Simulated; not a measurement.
# SnTe: an energy map of one atom, part 2 of 2

The task, for SnTe: map the energy of atom 2 (Te) over a plane.

DFT PBE, scalar-relativistic, plane waves, PAW. Earlier steps stand in the parts before.

## (5) At p = -0.300, q = -0.150

input.yaml

```yaml
crystal:
  lattice:
    - [0.0, 3.1565, 3.1565]
    - [3.1565, 0.0, 3.1565]
    - [3.1565, 3.1565, 0.0]
  atoms:
    - { symbol: Sn, position: [0.0, 0.0, 0.0] }
    - { symbol: Te, position: [0.5237604942, 0.4762395058, 0.4287185173] }
basis:
  ecutwfc: 420
kpoints:
  mp_grid: { grid: [10, 10, 10] }
hamiltonian:
  xc: pbe
scf:
  occupations: { method: gaussian, width: 0.03 }
output:
  forces: true
  stress: true
  eigenvalues: true
```

Started as:

```bash
$ dft run input.yaml --threads 1 --pin off --max-ram 2560MiB --backend cpu --events-out ev --progress --plain --runs-dir out
```

The log of the run:

```text
Warning: RAYON_NUM_THREADS=1 ignored (pool sized by the plan → 1); use --threads N
Engine: dft, x86_64-unknown-linux-gnu
Pseudopotentials: kind: paw
Pseudopotential: Sn, paw, valence charge 14, recommended cutoff 420 eV (normal), Sn.paw
Pseudopotential: Te, paw, valence charge 16, recommended cutoff 420 eV (normal), Te.paw
Functional definition: PBE
  parameter kappa = 0.804
  parameter beta = 0.06672455060314922
  exchange = pbe_x(kappa = kappa, mu = beta*pi^2/3)
  correlation = pbe_c(beta = beta)
Crystal: 2 atoms, lattice volume = 62.900 Å³
Basis set: ecut = 420 eV, 1243 PW (Γ), exchange–correlation on 60×60×60 points (8 copies of the dense FFT grid, shifted against one another)
Bands: 19, of which v1, the nominal top of the filled ones, is band 15 counted from 1 (14 counted from 0)
Symmetry: 2 space group operations
Space group: Cm (ITA 8), of the structure as read, at distance tolerance 4.0e-5 Å
k-points: 282 of 1000 (time reversal used)
Non-local potential: Sn, projectors of the file, l = 0: 2, l = 1: 2, l = 2: 2, l = 3: 2
Non-local potential: Te, projectors of the file, l = 0: 2, l = 1: 2, l = 2: 2, l = 3: 2
PAW form: soft (Blöchl's): semilocal exchange-correlation on the pseudo side does not see the compensation charge
PAW one-centre angular grid: Sn, 590 points (default); XC on 64 Gauss nodes
PAW one-centre angular grid: Te, 590 points (default); XC on 64 Gauss nodes
Initial density: superposition of atomic densities (neutral atoms: chi_scale 0, normalization atom), corrected by the library's trained network
Initial wavefunctions: pseudopotential atomic-orbital guess
Functional: x = pbe(κ = 0.804, μ = 0.2195149727645171), c = pbe(β = 0.06672455060314922)
SCF iter   1: F=—  HF=-13004.670182 eV  |F-HF|=—  |Δ(HF+E_count)|=         —  Δρ=1.04e-3  dr2=9.41e-4  ethr=1.77e-3  ⟨swp⟩=6.4  Hψ=28913  notcnv=0
preconditioner: auto → none  [insulator: Δε(μ)=0.411 eV  Ē_g=8.741 eV  σ=0.030 eV  W_gap=1.00  n_scr=14 (ndim 8)  ℏωp=14.8 eV  f_vac=0.008  D(μ)=0.00/eV (n_scr^D=0)  ε∞_Penn≈3.9]
SCF iter   2: F=—  HF=-13004.668520 eV  |F-HF|=—  |Δ(HF+E_count)|=   1.66e-3  Δρ=5.75e-4  dr2=1.90e-4  ethr=3.14e-6  ⟨swp⟩=2.3  Hψ=12152  notcnv=0
SCF iter   3: F=—  HF=-13004.668521 eV  |F-HF|=—  |Δ(HF+E_count)|=   1.33e-6  Δρ=2.47e-4  dr2=3.26e-5  ethr=6.35e-7  ⟨swp⟩=2.1  Hψ=8163  notcnv=0
SCF iter   4: F=—  HF=-13004.668547 eV  |F-HF|=—  |Δ(HF+E_count)|=   2.57e-5  Δρ=6.93e-5  dr2=2.49e-6  ethr=1.09e-7  ⟨swp⟩=3.0  Hψ=9568  notcnv=0
SCF iter   5: F=—  HF=-13004.668548 eV  |F-HF|=—  |Δ(HF+E_count)|=   1.43e-6  Δρ=2.49e-5  dr2=4.25e-7  ethr=8.31e-9  ⟨swp⟩=2.0  Hψ=9583  notcnv=0
SCF iter   6: F=-13004.668548 eV  HF=-13004.668548 eV  |F-HF|=6.46e-9  |Δ(HF+E_count)|=   3.69e-8  Δρ=4.69e-6  dr2=1.50e-8  ethr=3.33e-10  ⟨swp⟩=7.1  Hψ=27027  notcnv=0
SCF 1 converged in 6 iterations: F = -13004.668548 eV  dr2 = 1.50e-8
SCF converged after 6 iterations
Free energy (F): -13004.668548 eV
Harris-Foulkes:  -13004.668548 eV  (|F-HF|=6.46e-9)
Internal energy: -13004.668548 eV  (E = F + TS)
E sigma→0 (E₀):  -13004.668548 eV
Fermi energy:    9.660039 eV
--- Per-component energies (eV) ---
  E_band       = -355.960258
  E_kinetic    = 366.860407
  E_local      = -2185.508481  (includes V_loc(G=0)·N_el)
  E_nonlocal   = -342.890743
  E_hartree    = 1368.764566
  E_xc         = -507.949277
  E_vxc        = -201.273773  (∫ρ·V_xc dr)
  E_paw        = -8795.859829  (= ΣΔE_a)
  E_vpaw       = -730.676547  (= ΣTr[D̂ρ^β])
  E_aug_tail   = -0.000180  (compensation charges beyond the density's cutoff)
  E_ewald      = -2908.085011
  E_smearing   = -0.000000  (= −TS)
  E_closure    = -0.000000  (closes the sum)
  Σ components = -13004.668548   (vs F -13004.668548, Δ=0.00e0)
--- Forces (eV/Å), atoms counted from 1 ---
  atom   1  Sn    -0.56719775    -0.20281496     0.00000000
  atom   2  Te     0.56721224     0.20280933     0.00000000
  max |Σ_I F_I| component: 1.45e-5 eV/Å
--- Stress (GPa, compression-positive) ---
        5.491272       0.204785       0.000000
        0.204785       2.990749       0.000000
        0.000000       0.000000       2.236076
  P = ⅓ Tr σ = 3.5727 GPa (35.727 kbar)
--- Band table (eV; the first three rows and the last of 282) ---
  k-point 0: bands = ["-27.5314", "-27.5233", "-27.5203", "-27.5071", "-27.5046", "-12.2272", "-12.2234", "-12.2215", "-12.2123", "-12.2094", "-3.2773", "4.9847", "7.2306", "7.5540", "7.5591", "12.3429", "12.3809", "13.1215", "14.3953"]
  k-point 1: bands = ["-27.5314", "-27.5233", "-27.5202", "-27.5070", "-27.5045", "-12.2278", "-12.2239", "-12.2210", "-12.2120", "-12.2089", "-3.1962", "4.5150", "7.2406", "7.5515", "7.8807", "12.0185", "12.1778", "12.7059", "14.5321"]
  k-point 2: bands = ["-27.5313", "-27.5232", "-27.5200", "-27.5069", "-27.5044", "-12.2294", "-12.2255", "-12.2196", "-12.2110", "-12.2073", "-2.9632", "3.5595", "7.2579", "7.5788", "8.3966", "11.3869", "11.5828", "11.9082", "14.5353"]
  k-point 281: bands = ["-27.5312", "-27.5234", "-27.5190", "-27.5073", "-27.5034", "-12.2458", "-12.2188", "-12.2136", "-12.2110", "-12.2014", "-1.7692", "3.1476", "4.0637", "5.7732", "6.1356", "11.2788", "14.7125", "15.0953", "15.9024"]
```

Wall time 26 s (1 thread of Oxide Virtual Turin-like (Zen 5), shared host); peak memory 0.65 GiB.

## (6) At p = -0.150, q = 0.000

input.yaml: that of step 5 with these lines changed.

```diff
@@ -7,3 +7,3 @@
     - { symbol: Sn, position: [0.0, 0.0, 0.0] }
-    - { symbol: Te, position: [0.5237604942, 0.4762395058, 0.4287185173] }
+    - { symbol: Te, position: [0.5237604942, 0.4762395058, 0.4762395058] }
 basis:
```

Started as:

```bash
$ dft run input.yaml --threads 1 --pin off --max-ram 2560MiB --backend cpu --events-out ev --progress --plain --runs-dir out
```

The log of the run:

```text
[... 31 lines left out ...]
SCF 1 converged in 6 iterations: F = -13004.724185 eV  dr2 = 1.39e-8
SCF converged after 6 iterations
Free energy (F): -13004.724185 eV
Harris-Foulkes:  -13004.724185 eV  (|F-HF|=1.64e-8)
Internal energy: -13004.724185 eV  (E = F + TS)
E sigma→0 (E₀):  -13004.724185 eV
Fermi energy:    9.663875 eV
--- Per-component energies (eV) ---
  E_band       = -355.557951
  E_kinetic    = 366.239574
  E_local      = -2166.013301  (includes V_loc(G=0)·N_el)
  E_nonlocal   = -342.992267
  E_hartree    = 1359.292651
  E_xc         = -507.789107
  E_vxc        = -201.038710  (∫ρ·V_xc dr)
  E_paw        = -8795.641502  (= ΣΔE_a)
  E_vpaw       = -730.331982  (= ΣTr[D̂ρ^β])
  E_aug_tail   = -0.000181  (compensation charges beyond the density's cutoff)
  E_ewald      = -2917.820052
  E_smearing   = -0.000000  (= −TS)
  E_closure    = 0.000000  (closes the sum)
  Σ components = -13004.724185   (vs F -13004.724185, Δ=0.00e0)
--- Forces (eV/Å), atoms counted from 1 ---
  atom   1  Sn    -0.09845491     0.00000000     0.00000000
  atom   2  Te     0.09846511    -0.00000000     0.00000000
  max |Σ_I F_I| component: 1.02e-5 eV/Å
--- Stress (GPa, compression-positive) ---
        2.785425       0.000000       0.000000
        0.000000       2.103583       0.000000
        0.000000       0.000000       2.103583
  P = ⅓ Tr σ = 2.3309 GPa (23.309 kbar)
--- Band table (eV; the first three rows and the last of 102) ---
  k-point 0: bands = ["-27.4684", "-27.4626", "-27.4626", "-27.4620", "-27.4584", "-12.2768", "-12.2742", "-12.2727", "-12.2688", "-12.2688", "-3.1835", "4.9245", "7.4238", "7.4937", "7.4937", "12.7921", "12.7921", "12.9985", "14.4008"]
  k-point 1: bands = ["-27.4684", "-27.4626", "-27.4625", "-27.4620", "-27.4584", "-12.2773", "-12.2747", "-12.2723", "-12.2685", "-12.2683", "-3.0999", "4.4446", "7.4491", "7.5058", "7.8226", "12.3760", "12.3917", "12.5862", "14.3544"]
  k-point 2: bands = ["-27.4683", "-27.4624", "-27.4624", "-27.4619", "-27.4583", "-12.2786", "-12.2763", "-12.2712", "-12.2675", "-12.2667", "-2.8585", "3.4743", "7.4892", "7.5492", "8.3970", "11.5794", "11.5899", "11.7429", "14.4820"]
  k-point 101: bands = ["-27.4680", "-27.4624", "-27.4621", "-27.4619", "-27.4572", "-12.2898", "-12.2744", "-12.2678", "-12.2634", "-12.2623", "-1.5573", "2.3337", "4.5628", "5.1021", "8.2354", "11.1228", "13.3954", "14.7376", "15.3392"]
```

Wall time 11 s (1 thread of Oxide Virtual Turin-like (Zen 5), shared host); peak memory 0.47 GiB.

## (7) Point p = -0.150, q = -0.150

input.yaml: that of step 6 with these lines changed.

```diff
@@ -7,3 +7,3 @@
     - { symbol: Sn, position: [0.0, 0.0, 0.0] }
-    - { symbol: Te, position: [0.5237604942, 0.4762395058, 0.4762395058] }
+    - { symbol: Te, position: [0.5, 0.5, 0.4524790116] }
 basis:
```

Started as:

```bash
$ dft run input.yaml --threads 1 --pin off --max-ram 2560MiB --backend cpu --events-out ev --progress --plain --runs-dir out
```

The log of the run:

```text
Warning: RAYON_NUM_THREADS=1 ignored (pool sized by the plan → 1); use --threads N
[... 9 set-up lines as earlier in the session ...]
Crystal: 2 atoms, lattice volume = 62.900 Å³
Basis set: ecut = 420 eV, 1243 PW (Γ), exchange–correlation on 60×60×60 points (8 copies of the dense FFT grid, shifted against one another)
Bands: 19, of which v1, the nominal top of the filled ones, is band 15 counted from 1 (14 counted from 0)
[... 2 set-up lines as earlier in the session ...]
k-points: 171 of 1000 (time reversal used)
[... 8 set-up lines as earlier in the session ...]
SCF iter   1: F=—  HF=-13004.717472 eV  |F-HF|=—  |Δ(HF+E_count)|=         —  Δρ=8.67e-4  dr2=5.10e-4  ethr=1.77e-3  ⟨swp⟩=6.4  Hψ=17345  notcnv=0
preconditioner: auto → Kerker (q_TF=auto, 2.412 Å⁻¹)  [metal: Δε(μ)=0.008 eV  Ē_g=8.684 eV  σ=0.030 eV  W_gap=0.15  n_scr=14 (ndim 8)  ℏωp=14.8 eV  f_vac=0.009  D(μ)=0.15/eV (n_scr^D=0)]
SCF iter   2: F=—  HF=-13004.715878 eV  |F-HF|=—  |Δ(HF+E_count)|=   1.59e-3  Δρ=5.17e-4  dr2=1.32e-4  ethr=1.70e-6  ⟨swp⟩=2.7  Hψ=7428  notcnv=0
SCF iter   3: F=—  HF=-13004.715924 eV  |F-HF|=—  |Δ(HF+E_count)|=   4.53e-5  Δρ=1.98e-4  dr2=1.98e-5  ethr=4.41e-7  ⟨swp⟩=2.0  Hψ=4960  notcnv=0
SCF iter   4: F=—  HF=-13004.715942 eV  |F-HF|=—  |Δ(HF+E_count)|=   1.79e-5  Δρ=6.87e-5  dr2=2.41e-6  ethr=6.61e-8  ⟨swp⟩=2.4  Hψ=4476  notcnv=0
SCF iter   5: F=—  HF=-13004.715942 eV  |F-HF|=—  |Δ(HF+E_count)|=   2.55e-7  Δρ=1.56e-5  dr2=1.37e-7  ethr=8.03e-9  ⟨swp⟩=2.0  Hψ=5815  notcnv=0
SCF iter   6: F=-13004.715942 eV  HF=-13004.715942 eV  |F-HF|=5.54e-9  |Δ(HF+E_count)|=   7.21e-8  Δρ=3.50e-6  dr2=1.05e-8  ethr=3.33e-10  ⟨swp⟩=6.0  Hψ=14740  notcnv=0
SCF 1 converged in 6 iterations: F = -13004.715942 eV  dr2 = 1.05e-8
SCF converged after 6 iterations
Free energy (F): -13004.715942 eV
Harris-Foulkes:  -13004.715942 eV  (|F-HF|=5.54e-9)
Internal energy: -13004.715876 eV  (E = F + TS)
E sigma→0 (E₀):  -13004.715909 eV
Entropy (-TS):   -0.000066 eV (-0.033 meV/atom)
Fermi energy:    9.662107 eV
--- Per-component energies (eV) ---
  E_band       = -355.634321
  E_kinetic    = 366.397582
  E_local      = -2170.818473  (includes V_loc(G=0)·N_el)
  E_nonlocal   = -342.966850
  E_hartree    = 1361.642914
  E_xc         = -507.825886
  E_vxc        = -201.094505  (∫ρ·V_xc dr)
  E_paw        = -8795.706488  (= ΣΔE_a)
  E_vpaw       = -730.435217  (= ΣTr[D̂ρ^β])
  E_aug_tail   = -0.000186  (compensation charges beyond the density's cutoff)
  E_ewald      = -2915.438489
  E_smearing   = -0.000066  (= −TS)
  E_closure    = 0.000000  (closes the sum)
  Σ components = -13004.715942   (vs F -13004.715942, Δ=0.00e0)
--- Forces (eV/Å), atoms counted from 1 ---
  atom   1  Sn    -0.13497106    -0.13497106     0.00000000
  atom   2  Te     0.13496873     0.13496873     0.00000000
  max |Σ_I F_I| component: 2.33e-6 eV/Å
--- Stress (GPa, compression-positive) ---
        2.855828       0.203564      -0.000000
        0.203564       2.855828       0.000000
       -0.000000       0.000000       2.152320
  P = ⅓ Tr σ = 2.6213 GPa (26.213 kbar)
--- Band table (eV; the first three rows and the last of 171) ---
  k-point 0: bands = ["-27.4845", "-27.4833", "-27.4793", "-27.4748", "-27.4724", "-12.2592", "-12.2566", "-12.2536", "-12.2511", "-12.2485", "-3.2072", "4.9413", "7.3755", "7.5057", "7.5105", "12.6636", "12.6981", "13.0001", "14.3841"]
  k-point 1: bands = ["-27.4845", "-27.4833", "-27.4792", "-27.4748", "-27.4724", "-12.2598", "-12.2570", "-12.2531", "-12.2508", "-12.2479", "-3.1246", "4.4688", "7.3851", "7.5133", "7.8464", "12.2533", "12.4060", "12.5507", "14.4682"]
  k-point 2: bands = ["-27.4844", "-27.4833", "-27.4791", "-27.4746", "-27.4722", "-12.2614", "-12.2585", "-12.2514", "-12.2502", "-12.2464", "-2.8868", "3.5086", "7.4204", "7.5545", "8.3991", "11.5056", "11.6636", "11.7081", "14.5152"]
  k-point 170: bands = ["-27.4840", "-27.4837", "-27.4781", "-27.4752", "-27.4712", "-12.2773", "-12.2524", "-12.2519", "-12.2431", "-12.2404", "-1.6678", "3.1497", "4.0673", "5.8228", "6.0071", "11.5763", "14.5714", "14.7841", "15.9343"]
```

Wall time 20 s (1 thread of Oxide Virtual Turin-like (Zen 5), shared host); peak memory 0.52 GiB.

## (8) All points together

| point | energy above the reference (meV/cell) | pressure (GPa) | largest force (eV/Å) |
| --- | --- | --- | --- |
| p = -0.300, q = -0.300 | 119.4 | 4.5 | 0.91 |
| p = -0.300, q = 0.000 | 46.5 | 3.3 | 0.53 |
| p = -0.300, q = -0.150 | 60.0 | 3.6 | 0.60 |
| p = -0.150, q = 0.000 | 4.4 | 2.3 | 0.10 |
| p = -0.150, q = -0.150 | 12.6 | 2.6 | 0.19 |

## (9) What came out

What follows sums up all 2 parts.

| quantity | value |
| --- | --- |
| points finished | 5 |
| costliest of them | 119.4 meV/cell at p = -0.300, q = -0.300 |

Spin-orbit coupling is left out, which matters for the bands of Te.
